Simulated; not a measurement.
# The indium atom (doublet): density functionals in def2-QZVPP

Aim: run the indium atom (doublet) with a set of functionals in one basis and compare levels, spin and time.

Program: an electronic-structure code, Gaussian basis. Level of theory: def2-QZVPP, all electrons in the functionals, frozen cores in the correlation of double hybrids and RPA. These are calculated values, not measurements.

Plan: SPW92, PBE, BLYP, revPBE, r2SCAN, B97M-V, PBE0, B3LYP, r2SCANh, r2SCAN0, BHLYP, CAM-B3LYP, wB97X-V, wB97M-V, HSE06, B2PLYP, PBE-QIDH.

## Step 1: The atom

A free atom, in its lowest state of this spin that the program finds. No spin-orbit coupling is included. Elements past krypton take def2 core potentials.

1 atom, charge 0, spin multiplicity 2.

No dispersion term is added; B97M-V, wB97X-V, wB97M-V hold VV10 nonlocal correlation. B3LYP takes the VWN-RPA correlation. HSE06 is the plane-wave form.

## Step 2: SPW92 (unrestricted)

Input file in.yaml:

```yaml
crystal:
  periodic: [false, false, false]
  atoms:
    - {symbol: In, position_ang: [0.000000, 0.000000, 0.000000]}
basis:
  gaussian: {orbitals: "def2-QZVPP.json"}
magnetization: {spin_polarized: true, initial_magnetization: 1}
hamiltonian: {xc: {name: SPW92}}
```

Run with:

```console
> dft run in.yaml --threads 1 --pin off --events-out ev --progress --plain --max-ram 2611MiB
```

Output:

```text
Functional definition: SPW92
  name "SPW92"
  cite "Dirac, Proc. Camb. Phil. Soc. 26, 376 (1930) doi:10.1017/S0305004100016108"
  cite "Slater, Phys. Rev. 81, 385 (1951) doi:10.1103/PhysRev.81.385"
  cite "Perdew & Wang, Phys. Rev. B 45, 13244 (1992) doi:10.1103/PhysRevB.45.13244"
  exchange = slater_x
  correlation = pw_c
402 factors; their error is unknown
mean field evaluation 1: about -5164.3231 eV, gradient 6.8e0 eV
mean field evaluation 2: about -5164.2963 eV, gradient 7.2e0 eV
mean field evaluation 4: about -5164.4257 eV, gradient 2.3e0 eV
mean field evaluation 8: about -5164.4587 eV, gradient 7.9e-2 eV
mean field evaluation 16: about -5164.4522 eV, gradient 2.6e-4 eV
mean field evaluation 32: about -5164.4522 eV, gradient 2.2e-5 eV
mean field -5164.45224975 eV, -189.7901195870 hartree, gradient 2.1e-5 eV, S^2 0.750789; 2 other end points of the search recorded, 0 dependent functions left out
reference -5164.45227992 eV, -189.7901206956 hartree; 11, 10 occupied and 71, 72 virtual orbitals, 402 factors
Total energy: -5164.45227992 eV, -189.7901206956 hartree
```

It took 1.6 s on 1 thread of Intel Xeon, shared host.

From the report: ⟨S²⟩ of the determinant 0.751 (pure doublet: 0.75).

## Step 3: PBE (unrestricted)

Changes to in.yaml since step 2:

```diff
@@ -7,2 +7,3 @@
 magnetization: {spin_polarized: true, initial_magnetization: 1}
-hamiltonian: {xc: {name: SPW92}}
+hamiltonian: {xc: {name: PBE}}
+output: {orbitals: {seedname: orbitals}}
```

Launched as before.

Output:

```text
Functional definition: PBE
  name "PBE"
  cite "Perdew, Burke & Ernzerhof, Phys. Rev. Lett. 77, 3865 (1996) doi:10.1103/PhysRevLett.77.3865"
  parent pbe
  parameter kappa = 0.804
  parameter beta = 0.06672455060314922
  exchange = pbe_x(kappa = kappa, mu = beta*pi^2/3)
  correlation = pbe_c(beta = beta)
402 factors; their error is unknown
mean field evaluation 1: about -5173.3176 eV, gradient 3.8e0 eV
mean field evaluation 2: about -5173.3792 eV, gradient 2.2e0 eV
mean field evaluation 4: about -5173.3908 eV, gradient 9.8e-2 eV
mean field evaluation 8: about -5173.3843 eV, gradient 4.4e-4 eV
mean field evaluation 16: about -5173.3843 eV, gradient 2.2e-4 eV
mean field -5173.38428859 eV, -190.1183659600 hartree, gradient 4.8e-5 eV, S^2 0.751886; 1 other end points of the search recorded, 0 dependent functions left out
reference -5173.38432600 eV, -190.1183673348 hartree; 11, 10 occupied and 71, 72 virtual orbitals, 402 factors
Total energy: -5173.38432600 eV, -190.1183673348 hartree
```

It took 1.9 s on 1 thread of Intel Xeon, shared host.

From the report: ⟨S²⟩ of the determinant 0.752 (pure doublet: 0.75).

## Step 4: BLYP (unrestricted)

Changes to in.yaml since step 3:

```diff
@@ -7,3 +7,2 @@
 magnetization: {spin_polarized: true, initial_magnetization: 1}
-hamiltonian: {xc: {name: PBE}}
-output: {orbitals: {seedname: orbitals}}
+hamiltonian: {xc: {name: BLYP}}
```

Launched as before.

Output:

```text
Functional definition: BLYP
  name "BLYP"
  cite "Becke, Phys. Rev. A 38, 3098 (1988) doi:10.1103/PhysRevA.38.3098"
  cite "Lee, Yang & Parr, Phys. Rev. B 37, 785 (1988) doi:10.1103/PhysRevB.37.785"
  parameter beta = 0.0042
  parameter a = 0.04918
  parameter b = 0.132
  parameter c = 0.2533
  parameter d = 0.349
  exchange = b88_x(beta = beta)
  correlation = lyp_c(a = a, b = b, c = c, d = d)
402 factors; their error is unknown
mean field evaluation 1: about -5172.3180 eV, gradient 4.1e0 eV
mean field evaluation 2: about -5172.3844 eV, gradient 2.6e0 eV
mean field evaluation 4: about -5172.4007 eV, gradient 8.1e-2 eV
mean field evaluation 8: about -5172.3942 eV, gradient 5.7e-4 eV
mean field evaluation 16: about -5172.3942 eV, gradient 2.6e-4 eV
mean field -5172.39423599 eV, -190.0819821981 hartree, gradient 4.9e-5 eV, S^2 0.751235; 1 other end points of the search recorded, 0 dependent functions left out
reference -5172.39445643 eV, -190.0819902989 hartree; 11, 10 occupied and 71, 72 virtual orbitals, 402 factors
Total energy: -5172.39445643 eV, -190.0819902989 hartree
```

It took 2.2 s on 1 thread of Intel Xeon, shared host.

From the report: ⟨S²⟩ of the determinant 0.751 (pure doublet: 0.75).

## Step 5: revPBE (unrestricted)

Changes to in.yaml since step 4:

```diff
@@ -7,2 +7,2 @@
 magnetization: {spin_polarized: true, initial_magnetization: 1}
-hamiltonian: {xc: {name: BLYP}}
+hamiltonian: {xc: {name: revPBE}}
```

The command is unchanged.

Output:

```text
Functional definition: revPBE
  name "revPBE"
  cite "Zhang & Yang, Phys. Rev. Lett. 80, 890 (1998) doi:10.1103/PhysRevLett.80.890"
  cite "Perdew, Burke & Ernzerhof, Phys. Rev. Lett. 77, 3865 (1996) doi:10.1103/PhysRevLett.77.3865"
  parameter kappa = 1.245
  parameter beta = 0.06672455060314922
  exchange = pbe_x(kappa = kappa, mu = beta*pi^2/3)
  correlation = pbe_c(beta = beta)
402 factors; their error is unknown
mean field evaluation 1: about -5174.7707 eV, gradient 3.4e0 eV
mean field evaluation 2: about -5174.8345 eV, gradient 1.5e0 eV
mean field evaluation 4: about -5174.8413 eV, gradient 1.3e-1 eV
mean field evaluation 8: about -5174.8348 eV, gradient 1.2e-3 eV
mean field evaluation 16: about -5174.8348 eV, gradient 9.1e-5 eV
mean field -5174.83482571 eV, -190.1716722157 hartree, gradient 1.9e-5 eV, S^2 0.752403; 1 other end points of the search recorded, 0 dependent functions left out
reference -5174.83487195 eV, -190.1716739152 hartree; 11, 10 occupied and 71, 72 virtual orbitals, 402 factors
Total energy: -5174.83487195 eV, -190.1716739152 hartree
```

It took 2 s on 1 thread of Intel Xeon, shared host.

From the report: ⟨S²⟩ of the determinant 0.752 (pure doublet: 0.75).

## Step 6: r2SCAN (unrestricted)

Changes to in.yaml since step 5:

```diff
@@ -7,2 +7,2 @@
 magnetization: {spin_polarized: true, initial_magnetization: 1}
-hamiltonian: {xc: {name: revPBE}}
+hamiltonian: {xc: {name: r2SCAN}}
```

Launched as before.

Output:

```text
Functional definition: r2SCAN
  name "r2SCAN"
  cite "Furness, Kaplan, Ning, Perdew & Sun, J. Phys. Chem. Lett. 11, 8208 (2020) doi:10.1021/acs.jpclett.0c02405"
  cite "Furness, Kaplan, Ning, Perdew & Sun, J. Phys. Chem. Lett. 11, 9248 (2020) doi:10.1021/acs.jpclett.0c03077"
  parent r2scan
  parameter k0 = 0.174
  parameter k1 = 0.065
  parameter a1 = 4.9479
  exchange = r2scan_x(k0 = k0, k1 = k1, a1 = a1)
  correlation = r2scan_c
402 factors; their error is unknown
mean field evaluation 1: about -5175.0622 eV, gradient 2.8e0 eV
mean field evaluation 2: about -5175.1317 eV, gradient 5.8e-1 eV
mean field evaluation 4: about -5175.1345 eV, gradient 1.3e-1 eV
mean field evaluation 8: about -5175.1297 eV, gradient 7.6e-4 eV
mean field evaluation 16: about -5175.1300 eV, gradient 1.7e-4 eV
mean field evaluation 32: about -5175.1299 eV, gradient 1.7e-4 eV
mean field -5175.12974992 eV, -190.1825104807 hartree, gradient 5.6e-6 eV, S^2 0.755532; 3 other end points of the search recorded, 0 dependent functions left out
reference -5175.12977381 eV, -190.1825113584 hartree; 11, 10 occupied and 71, 72 virtual orbitals, 402 factors
Total energy: -5175.12977381 eV, -190.1825113584 hartree
```

Wall time 8.5 s (1 thread of Intel Xeon, shared host).

From the report: ⟨S²⟩ of the determinant 0.756 (pure doublet: 0.75).

## Step 7: B97M-V (unrestricted)

Changes to in.yaml since step 6:

```diff
@@ -7,2 +7,2 @@
 magnetization: {spin_polarized: true, initial_magnetization: 1}
-hamiltonian: {xc: {name: r2SCAN}}
+hamiltonian: {xc: {name: B97M-V}}
```

Launched as before.

Output:

```text
Functional definition: B97M-V
  name "B97M-V"
  cite "Mardirossian & Head-Gordon, J. Chem. Phys. 142, 074111 (2015) doi:10.1063/1.4907719"
  cite "Becke, J. Chem. Phys. 107, 8554 (1997) doi:10.1063/1.475007"
  cite "Vydrov & Van Voorhis, J. Chem. Phys. 133, 244103 (2010) doi:10.1063/1.3521275"
  # Of w^i u^j: cxij and so on, Table III.
  parameter cx00 = 1.000
  parameter cx01 = 1.308
  parameter cx02 = 1.901
  parameter cx10 = 0.416
  parameter cx11 = 3.070
  parameter css00 = 1.000
  parameter css02 = -1.855
  parameter css10 = -5.668
  parameter css32 = -20.497
  parameter css42 = -20.364
  parameter cos00 = 1.000
  parameter cos01 = 1.573
  parameter cos03 = -6.298
  parameter cos10 = 2.535
  parameter cos32 = -6.427
  parameter b = 6.0
  parameter c = 0.01
  gx(w, u) = cx00 + cx01*u + cx02*u^2 + (cx10 + cx11*u)*w
  gss(w, u) = css00 + css02*u^2 + css10*w + (css32*w^3 + css42*w^4)*u^2
  gos(w, u) = cos00 + cos01*u + cos03*u^3 + cos10*w + cos32*w^3*u^2
  exchange = spin_sum(e_x_unif_s*gx(b97_w, b97_u_x))
  correlation = spin_sum(e_c_pw_mod_same_spin*gss(b97_w, b97_u_same))
      + integral(e_c_pw_mod_opposite_spin*gos(b97_w_opposite, b97_u_opposite)) + vv10(b, c)
402 factors; their error is unknown
mean field evaluation 1: about -5173.1819 eV, gradient 2.7e0 eV
mean field evaluation 2: about -5173.2297 eV, gradient 6.1e-1 eV
mean field evaluation 4: about -5173.2327 eV, gradient 5.2e-2 eV
mean field evaluation 8: about -5173.2262 eV, gradient 9.5e-4 eV
mean field evaluation 16: about -5173.2262 eV, gradient 5.4e-2 eV
mean field evaluation 32: about -5173.2262 eV, gradient 4.1e-5 eV
mean field -5173.22620352 eV, -190.1125564406 hartree, gradient 7.8e-6 eV, S^2 0.751564; 2 other end points of the search recorded, 0 dependent functions left out
reference -5173.22625677 eV, -190.1125583975 hartree; 11, 10 occupied and 71, 72 virtual orbitals, 402 factors
Total energy: -5173.22625677 eV, -190.1125583975 hartree
```

It took 8.5 s on 1 thread of Intel Xeon, shared host.

From the report: ⟨S²⟩ of the determinant 0.752 (pure doublet: 0.75).

## Step 8: PBE0 (unrestricted)

Changes to in.yaml since step 7:

```diff
@@ -7,2 +7,3 @@
 magnetization: {spin_polarized: true, initial_magnetization: 1}
-hamiltonian: {xc: {name: B97M-V}}
+hamiltonian: {xc: {name: PBE0}}
+output: {orbitals: {seedname: orbitals}}
```

Same command.

Output:

```text
Functional definition: PBE0
  name "PBE0"
  cite "Adamo & Barone, J. Chem. Phys. 110, 6158 (1999) doi:10.1063/1.478522"
  cite "Perdew, Burke & Ernzerhof, Phys. Rev. Lett. 77, 3865 (1996) doi:10.1103/PhysRevLett.77.3865"
  parent pbe
  parameter a = 0.25
  parameter kappa = 0.804
  parameter beta = 0.06672455060314922
  exchange = (1 - a)*pbe_x(kappa = kappa, mu = beta*pi^2/3) + a*exact_x
  correlation = pbe_c(beta = beta)
492 factors; their error is unknown
mean field evaluation 1: about -5173.1903 eV, gradient 2.5e0 eV
mean field evaluation 2: about -5173.2300 eV, gradient 5.3e-1 eV
mean field evaluation 4: about -5173.2319 eV, gradient 9.0e-2 eV
mean field evaluation 8: about -5173.2870 eV, gradient 1.7e-3 eV
mean field evaluation 16: about -5173.2870 eV, gradient 4.0e-4 eV
mean field -5173.28699924 eV, -190.1147906421 hartree, gradient 5.9e-5 eV, S^2 0.753350; 1 other end points of the search recorded, 0 dependent functions left out
reference -5173.28702769 eV, -190.1147916876 hartree; 11, 10 occupied and 71, 72 virtual orbitals, 492 factors
Total energy: -5173.28702769 eV, -190.1147916876 hartree
```

It took 4.9 s on 1 thread of Intel Xeon, shared host.

From the report: ⟨S²⟩ of the determinant 0.753 (pure doublet: 0.75).

## Step 9: B3LYP (unrestricted)

Changes to in.yaml since step 8:

```diff
@@ -7,3 +7,2 @@
 magnetization: {spin_polarized: true, initial_magnetization: 1}
-hamiltonian: {xc: {name: PBE0}}
-output: {orbitals: {seedname: orbitals}}
+hamiltonian: {xc: {name: B3LYP}}
```

Same command.

Output:

```text
Functional definition: B3LYP
  name "B3LYP"
  cite "Stephens, Devlin, Chabalowski & Frisch, J. Phys. Chem. 98, 11623 (1994) doi:10.1021/j100096a001"
  cite "Becke, Phys. Rev. A 38, 3098 (1988) doi:10.1103/PhysRevA.38.3098"
  cite "Lee, Yang & Parr, Phys. Rev. B 37, 785 (1988) doi:10.1103/PhysRevB.37.785"
  cite "Vosko, Wilk & Nusair, Can. J. Phys. 58, 1200 (1980) doi:10.1139/p80-159"
  parameter a0 = 0.2
  parameter ax = 0.72
  parameter ac = 0.81
  exchange = (1 - a0 - ax)*slater_x + ax*b88_x + a0*exact_x
  correlation = (1 - ac)*vwn_rpa_c + ac*lyp_c
476 factors; their error is unknown
mean field evaluation 1: about -5175.1816 eV, gradient 2.8e0 eV
mean field evaluation 2: about -5175.2195 eV, gradient 9.7e-1 eV
mean field evaluation 4: about -5175.2222 eV, gradient 6.6e-2 eV
mean field evaluation 8: about -5175.2651 eV, gradient 1.2e-3 eV
mean field evaluation 16: about -5175.2651 eV, gradient 1.6e-4 eV
mean field -5175.26510730 eV, -190.1874847727 hartree, gradient 5.2e-5 eV, S^2 0.752017; 1 other end points of the search recorded, 0 dependent functions left out
reference -5175.26527385 eV, -190.1874908931 hartree; 11, 10 occupied and 71, 72 virtual orbitals, 476 factors
Total energy: -5175.26527385 eV, -190.1874908931 hartree
```

Run time: 5.5 s. Hardware: 1 thread of Intel Xeon, shared host.

From the report: ⟨S²⟩ of the determinant 0.752 (pure doublet: 0.75).

## Step 10: r2SCANh (unrestricted)

Changes to in.yaml since step 9:

```diff
@@ -7,2 +7,2 @@
 magnetization: {spin_polarized: true, initial_magnetization: 1}
-hamiltonian: {xc: {name: B3LYP}}
+hamiltonian: {xc: {name: r2SCANh}}
```

Same command.

Output:

```text
Functional definition: r2SCANh
  name "r2SCANh"
  cite "Bursch, Neugebauer, Ehlert & Grimme, J. Chem. Phys. 156, 134105 (2022) doi:10.1063/5.0086040"
  cite "Furness, Kaplan, Ning, Perdew & Sun, J. Phys. Chem. Lett. 11, 8208 (2020) doi:10.1021/acs.jpclett.0c02405"
  cite "Furness, Kaplan, Ning, Perdew & Sun, J. Phys. Chem. Lett. 11, 9248 (2020) doi:10.1021/acs.jpclett.0c03077"
  parent r2scan
  parameter a = 0.1
  parameter k0 = 0.174
  parameter k1 = 0.065
  parameter a1 = 4.9479
  exchange = (1 - a)*r2scan_x(k0 = k0, k1 = k1, a1 = a1) + a*exact_x
  correlation = r2scan_c
411 factors; their error is unknown
mean field evaluation 1: about -5174.6846 eV, gradient 2.6e0 eV
mean field evaluation 2: about -5174.7440 eV, gradient 5.9e-1 eV
mean field evaluation 4: about -5174.7471 eV, gradient 8.3e-2 eV
mean field evaluation 8: about -5174.7666 eV, gradient 2.5e-3 eV
mean field evaluation 16: about -5174.7666 eV, gradient 2.2e-2 eV
mean field evaluation 32: about -5174.7666 eV, gradient 2.2e-2 eV
mean field -5174.76659473 eV, -190.1691647736 hartree, gradient 6.2e-6 eV, S^2 0.755763; 3 other end points of the search recorded, 0 dependent functions left out
reference -5174.76661643 eV, -190.1691655708 hartree; 11, 10 occupied and 71, 72 virtual orbitals, 411 factors
Total energy: -5174.76661643 eV, -190.1691655708 hartree
```

It took 7.5 s on 1 thread of Intel Xeon, shared host.

From the report: ⟨S²⟩ of the determinant 0.756 (pure doublet: 0.75).

## Step 11: r2SCAN0 (unrestricted)

Changes to in.yaml since step 10:

```diff
@@ -7,2 +7,2 @@
 magnetization: {spin_polarized: true, initial_magnetization: 1}
-hamiltonian: {xc: {name: r2SCANh}}
+hamiltonian: {xc: {name: r2SCAN0}}
```

Same command.

Output:

```text
Functional definition: r2SCAN0
  name "r2SCAN0"
  cite "Bursch, Neugebauer, Ehlert & Grimme, J. Chem. Phys. 156, 134105 (2022) doi:10.1063/5.0086040"
  cite "Furness, Kaplan, Ning, Perdew & Sun, J. Phys. Chem. Lett. 11, 8208 (2020) doi:10.1021/acs.jpclett.0c02405"
  cite "Furness, Kaplan, Ning, Perdew & Sun, J. Phys. Chem. Lett. 11, 9248 (2020) doi:10.1021/acs.jpclett.0c03077"
  parent r2scan
  parameter a = 0.25
  parameter k0 = 0.174
  parameter k1 = 0.065
  parameter a1 = 4.9479
  exchange = (1 - a)*r2scan_x(k0 = k0, k1 = k1, a1 = a1) + a*exact_x
  correlation = r2scan_c
492 factors; their error is unknown
mean field evaluation 1: about -5174.1168 eV, gradient 2.4e0 eV
mean field evaluation 2: about -5174.1710 eV, gradient 6.5e-1 eV
mean field evaluation 4: about -5174.1751 eV, gradient 6.6e-2 eV
mean field evaluation 8: about -5174.2313 eV, gradient 2.3e-3 eV
mean field -5174.23134965 eV, -190.1494948798 hartree, gradient 3.3e-5 eV, S^2 0.756132; 0 other end points of the search recorded, 0 dependent functions left out
reference -5174.23136807 eV, -190.1494955566 hartree; 11, 10 occupied and 71, 72 virtual orbitals, 492 factors
Total energy: -5174.23136807 eV, -190.1494955566 hartree
```

Run time: 4 s. Hardware: 1 thread of Intel Xeon, shared host.

From the report: ⟨S²⟩ of the determinant 0.756 (pure doublet: 0.75).

## Step 12: BHLYP (unrestricted)

Changes to in.yaml since step 11:

```diff
@@ -7,2 +7,2 @@
 magnetization: {spin_polarized: true, initial_magnetization: 1}
-hamiltonian: {xc: {name: r2SCAN0}}
+hamiltonian: {xc: {name: BHLYP}}
```

Launched as before.

Output:

```text
Functional definition: BHLYP
  name "BHLYP"
  cite "Becke, J. Chem. Phys. 98, 1372 (1993) doi:10.1063/1.464304"
  cite "Becke, Phys. Rev. A 38, 3098 (1988) doi:10.1103/PhysRevA.38.3098"
  cite "Lee, Yang & Parr, Phys. Rev. B 37, 785 (1988) doi:10.1103/PhysRevB.37.785"
  parameter a = 0.5
  exchange = (1 - a)*b88_x + a*exact_x
  correlation = lyp_c
530 factors; their error is unknown
mean field evaluation 1: about -5171.1006 eV, gradient 2.2e0 eV
mean field evaluation 2: about -5171.1495 eV, gradient 4.4e-1 eV
mean field evaluation 4: about -5171.1542 eV, gradient 7.1e-2 eV
mean field evaluation 8: about -5171.2704 eV, gradient 1.3e-4 eV
mean field -5171.27043143 eV, -190.0406831421 hartree, gradient 2.9e-5 eV, S^2 0.753691; 0 other end points of the search recorded, 0 dependent functions left out
reference -5171.27054189 eV, -190.0406872014 hartree; 11, 10 occupied and 71, 72 virtual orbitals, 530 factors
Total energy: -5171.27054189 eV, -190.0406872014 hartree
```

It took 3.2 s on 1 thread of Intel Xeon, shared host.

From the report: ⟨S²⟩ of the determinant 0.754 (pure doublet: 0.75).

## Step 13: CAM-B3LYP (unrestricted)

Changes to in.yaml since step 12:

```diff
@@ -7,2 +7,2 @@
 magnetization: {spin_polarized: true, initial_magnetization: 1}
-hamiltonian: {xc: {name: BHLYP}}
+hamiltonian: {xc: {name: CAM-B3LYP}}
```

Same command.

Output:

```text
Functional definition: CAM-B3LYP
  name "CAM-B3LYP"
  cite "Yanai, Tew & Handy, Chem. Phys. Lett. 393, 51 (2004) doi:10.1016/j.cplett.2004.06.011"
  cite "Iikura, Tsuneda, Yanai & Hirao, J. Chem. Phys. 115, 3540 (2001) doi:10.1063/1.1383587"
  cite "Becke, Phys. Rev. A 38, 3098 (1988) doi:10.1103/PhysRevA.38.3098"
  cite "Lee, Yang & Parr, Phys. Rev. B 37, 785 (1988) doi:10.1103/PhysRevB.37.785"
  cite "Vosko, Wilk & Nusair, Can. J. Phys. 58, 1200 (1980) doi:10.1139/p80-159"
  parameter alpha = 0.19
  parameter beta = 0.46
  parameter omega = 0.33/bohr
  parameter ac = 0.81
  # Exact exchange under (alpha + beta erf(omega r))/r, Becke's under what is left of 1/r.
  exchange = (1 - alpha - beta)*b88_x + beta*b88_x_sr(omega) + alpha*exact_x + beta*exact_x_lr(omega)
  correlation = (1 - ac)*vwn5_c + ac*lyp_c
476 factors; their error is unknown
106 factors; integrals over basis functions are off by at most 2.8e-4 eV
mean field evaluation 1: about -5172.6078 eV, gradient 2.7e0 eV
mean field evaluation 2: about -5172.6586 eV, gradient 1.1e0 eV
mean field evaluation 4: about -5172.6659 eV, gradient 7.7e-2 eV
mean field evaluation 8: about -5172.7065 eV, gradient 2.5e-3 eV
mean field -5172.70645976 eV, -190.0934562097 hartree, gradient 3.6e-5 eV, S^2 0.753204; 0 other end points of the search recorded, 0 dependent functions left out
reference -5172.70653908 eV, -190.0934591246 hartree; 11, 10 occupied and 71, 72 virtual orbitals, 476 factors
Total energy: -5172.70653908 eV, -190.0934591246 hartree
```

Run time: 2.9 s. Hardware: 1 thread of Intel Xeon, shared host.

From the report: ⟨S²⟩ of the determinant 0.753 (pure doublet: 0.75).

## Step 14: wB97X-V (unrestricted)

Changes to in.yaml since step 13:

```diff
@@ -7,2 +7,2 @@
 magnetization: {spin_polarized: true, initial_magnetization: 1}
-hamiltonian: {xc: {name: CAM-B3LYP}}
+hamiltonian: {xc: {name: wB97X-V}}
```

Same command.

Output:

```text
Functional definition: wB97X-V
  name "wB97X-V"
  cite "Mardirossian & Head-Gordon, Phys. Chem. Chem. Phys. 16, 9904 (2014) doi:10.1039/C3CP54374A"
  cite "Becke, J. Chem. Phys. 107, 8554 (1997) doi:10.1063/1.475007"
  cite "Vydrov & Van Voorhis, J. Chem. Phys. 133, 244103 (2010) doi:10.1063/1.3521275"
  parameter omega = 0.3/bohr
  parameter cx = 0.167
  parameter cx1 = 0.603
  parameter cx2 = 1.194
  parameter css0 = 0.556
  parameter css1 = -0.257
  parameter cos0 = 1.219
  parameter cos1 = -1.850
  parameter b = 6.0
  parameter c = 0.01
  exchange = spin_sum(e_x_unif_sr(omega)*poly(b97_u_x, 1 - cx, cx1, cx2)) + cx*exact_x_sr(omega) + exact_x_lr(omega)
  correlation = spin_sum(e_c_pw_same_spin*poly(b97_u_same, css0, css1))
      + integral(e_c_pw_opposite_spin*poly(b97_u_opposite, cos0, cos1)) + vv10(b, c)
465 factors; their error is unknown
101 factors; integrals over basis functions are off by at most 1.3e-4 eV
mean field evaluation 1: about -5172.3558 eV, gradient 2.6e0 eV
mean field evaluation 2: about -5172.4478 eV, gradient 9.6e-1 eV
mean field evaluation 4: about -5172.4674 eV, gradient 1.2e-1 eV
mean field evaluation 8: about -5172.5023 eV, gradient 2.4e-3 eV
mean field evaluation 16: about -5172.5023 eV, gradient 6.0e-6 eV
mean field -5172.50226841 eV, -190.0859523161 hartree, gradient 6.0e-6 eV, S^2 0.753833; 0 other end points of the search recorded, 0 dependent functions left out
reference -5172.50227017 eV, -190.0859523810 hartree; 11, 10 occupied and 71, 72 virtual orbitals, 465 factors
Total energy: -5172.50227017 eV, -190.0859523810 hartree
```

Run time: 4.9 s. Hardware: 1 thread of Intel Xeon, shared host.

From the report: ⟨S²⟩ of the determinant 0.754 (pure doublet: 0.75).

(Continued in part 2 of 2.)
